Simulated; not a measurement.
# SrTiO3: S on a O site

What does S on a O site do to the electrons of SrTiO3 (I4/mcm host)? The defect is relaxed in a supercell and its densities are compared with the perfect crystal's.

Computed with an electronic-structure code (DFT PBE, scalar-relativistic, plane waves, PAW, unless a step's input says otherwise).

### 1 The system as given

The structure is tetragonal, space group I4/mcm (No. 140). The conventional cell has a = 5.511 Å, b = 5.511 Å, c = 7.796 Å, α = 90.00°, β = 90.00°, γ = 90.00°. Sr (site symmetry -42m) has 12 O at 2.73 to 2.78 Å in its first shell of neighbours. Ti (site symmetry 4/m) has 6 O at 1.95 Å in its first shell of neighbours. O (site symmetry 422) is surrounded by 2 Ti at 1.95 Å and 4 Sr at 2.76 Å. O (site symmetry m2m) is surrounded by 2 Ti at 1.95 Å and 4 Sr at 2.73 to 2.78 Å.

Structure file:

```
CELL_PARAMETERS angstrom
5.51100 -5.51100 0.00000
5.51100 5.51100 0.00000
0.00000 0.00000 7.79600
ATOMIC_POSITIONS crystal
Sr 0.25000 0.25000 0.75000
Sr 0.25000 0.75000 0.25000
Sr 0.75000 0.25000 0.25000
Sr 0.75000 0.75000 0.75000
Sr 0.75000 0.25000 0.75000
Sr 0.75000 0.75000 0.25000
Sr 0.25000 0.25000 0.25000
Sr 0.25000 0.75000 0.75000
Ti 0.00000 0.00000 0.00000
Ti 0.00000 0.50000 0.50000
Ti 0.50000 0.00000 0.50000
Ti 0.50000 0.50000 0.00000
Ti 0.50000 0.00000 0.00000
Ti 0.50000 0.50000 0.50000
Ti 0.00000 0.00000 0.50000
Ti 0.00000 0.50000 0.00000
O 0.00000 0.00000 0.25000
O 0.00000 0.50000 0.75000
O 0.50000 0.00000 0.75000
O 0.50000 0.50000 0.25000
O 0.50000 0.00000 0.25000
O 0.50000 0.50000 0.75000
O 0.00000 0.00000 0.75000
O 0.00000 0.50000 0.25000
O 0.75000 0.49510 0.00000
O 0.75000 0.99510 0.50000
O 0.25000 0.49510 0.50000
O 0.25000 0.99510 0.00000
O 0.00490 0.25000 0.00000
O 0.00490 0.75000 0.50000
O 0.50490 0.25000 0.50000
O 0.50490 0.75000 0.00000
O 0.75000 0.00490 0.00000
O 0.75000 0.50490 0.50000
O 0.25000 0.00490 0.50000
O 0.25000 0.50490 0.00000
O 0.49510 0.25000 0.00000
O 0.49510 0.75000 0.50000
O 0.99510 0.25000 0.50000
O 0.99510 0.75000 0.00000
```

The runs take a perfect supercell of 40 atoms; the defect goes to fractional position (0.000, 0.000, 0.250).

### 2 The perfect supercell

File input.yaml:

```yaml
crystal:
  lattice:
    - [5.511, -5.511, 0.0]
    - [5.511, 5.511, 0.0]
    - [0.0, 0.0, 7.796]
  atoms:
    - { symbol: Sr, position: [0.25, 0.25, 0.75] }
    - { symbol: Sr, position: [0.25, 0.75, 0.25] }
    - { symbol: Sr, position: [0.75, 0.25, 0.25] }
    - { symbol: Sr, position: [0.75, 0.75, 0.75] }
    - { symbol: Sr, position: [0.75, 0.25, 0.75] }
    - { symbol: Sr, position: [0.75, 0.75, 0.25] }
    - { symbol: Sr, position: [0.25, 0.25, 0.25] }
    - { symbol: Sr, position: [0.25, 0.75, 0.75] }
    - { symbol: Ti, position: [0.0, 0.0, 0.0] }
    - { symbol: Ti, position: [0.0, 0.5, 0.5] }
    - { symbol: Ti, position: [0.5, 0.0, 0.5] }
    - { symbol: Ti, position: [0.5, 0.5, 0.0] }
    - { symbol: Ti, position: [0.5, 0.0, 0.0] }
    - { symbol: Ti, position: [0.5, 0.5, 0.5] }
    - { symbol: Ti, position: [0.0, 0.0, 0.5] }
    - { symbol: Ti, position: [0.0, 0.5, 0.0] }
    - { symbol: O, position: [0.0, 0.0, 0.25] }
    - { symbol: O, position: [0.0, 0.5, 0.75] }
    - { symbol: O, position: [0.5, 0.0, 0.75] }
    - { symbol: O, position: [0.5, 0.5, 0.25] }
    - { symbol: O, position: [0.5, 0.0, 0.25] }
    - { symbol: O, position: [0.5, 0.5, 0.75] }
    - { symbol: O, position: [0.0, 0.0, 0.75] }
    - { symbol: O, position: [0.0, 0.5, 0.25] }
    - { symbol: O, position: [0.75, 0.4951, 0.0] }
    - { symbol: O, position: [0.75, 0.9951, 0.5] }
    - { symbol: O, position: [0.25, 0.4951, 0.5] }
    - { symbol: O, position: [0.25, 0.9951, 0.0] }
    - { symbol: O, position: [0.0049, 0.25, 0.0] }
    - { symbol: O, position: [0.0049, 0.75, 0.5] }
    - { symbol: O, position: [0.5049, 0.25, 0.5] }
    - { symbol: O, position: [0.5049, 0.75, 0.0] }
    - { symbol: O, position: [0.75, 0.0049, 0.0] }
    - { symbol: O, position: [0.75, 0.5049, 0.5] }
    - { symbol: O, position: [0.25, 0.0049, 0.5] }
    - { symbol: O, position: [0.25, 0.5049, 0.0] }
    - { symbol: O, position: [0.4951, 0.25, 0.0] }
    - { symbol: O, position: [0.4951, 0.75, 0.5] }
    - { symbol: O, position: [0.9951, 0.25, 0.5] }
    - { symbol: O, position: [0.9951, 0.75, 0.0] }
basis:
  ecutwfc: 420
  fft_grid_basis: typed
kpoints:
  mp_grid: { grid: [2, 2, 2] }
hamiltonian:
  xc: pbe
  pseudopotentials: { kind: paw }
scf:
  occupations: { method: gaussian, width: 0.05 }
output:
  forces: true
  stress: false
  eigenvalues: true
  bader: false
  write_density: true
  volumetric_format: npy
```

Command:

```sh
dft run input.yaml --threads 4 --pin off --max-ram 10240MiB --backend cpu --events-out ev --progress --plain --runs-dir out
```

Output (excerpt; [...] marks lines left out):

```text
Warning: RAYON_NUM_THREADS=4 ignored (pool sized by the plan → 4); use --threads N
[...]
Pseudopotentials: kind: paw
Pseudopotential: Sr, paw, valence charge 10, recommended cutoff 420 eV (normal), Sr.paw
Pseudopotential: Ti, paw, valence charge 12, recommended cutoff 420 eV (normal), Ti.paw
Pseudopotential: O, paw, valence charge 6, recommended cutoff 420 eV (normal), O.paw
Functional definition: PBE
[...]
Crystal: 40 atoms, lattice volume = 473.547 Å³
Basis set: ecut = 420 eV, 9171 PW (Γ), exchange–correlation on 108×108×108 points (8 copies of the dense FFT grid, shifted against one another)
Bands: 200, of which v1, the nominal top of the filled ones, is band 160 counted from 1 (159 counted from 0)
[...]
SCF iter   6: F=-62035.523295 eV  HF=-62035.523295 eV  |F-HF|=8.08e-9  |Δ(HF+E_count)|=   1.65e-7  Δρ=3.58e-6  dr2=3.55e-8  ethr=3.13e-11  ⟨swp⟩=9.0  Hψ=4647  notcnv=0
[...]
SCF converged after 6 iterations
Free energy (F): -62035.523295 eV
[...]
E sigma→0 (E₀):  -62035.523295 eV
Fermi energy:    11.019422 eV
[...]
--- Forces (eV/Å), atoms counted from 1 ---
  atom   1  Sr    -0.00000000     0.00000000    -0.00000000
  atom   2  Sr    -0.00000000     0.00000000     0.00000000
  atom   3  Sr    -0.00000000    -0.00000000     0.00000000
  atom   4  Sr    -0.00000000     0.00000000     0.00000000
  atom   5  Sr    -0.00000000     0.00000000     0.00000000
  atom   6  Sr     0.00000000    -0.00000000    -0.00000000
  atom   7  Sr     0.00000000     0.00000000     0.00000000
  atom   8  Sr    -0.00000000     0.00000000    -0.00000000
[...]
--- Band table (eV; the first three rows and the last of 6) ---
[...]
```

Wall time 15 s (4 threads of Arm Neoverse N1, shared host); peak memory 2.2 GiB.

(Continued in part 2 of 4.)
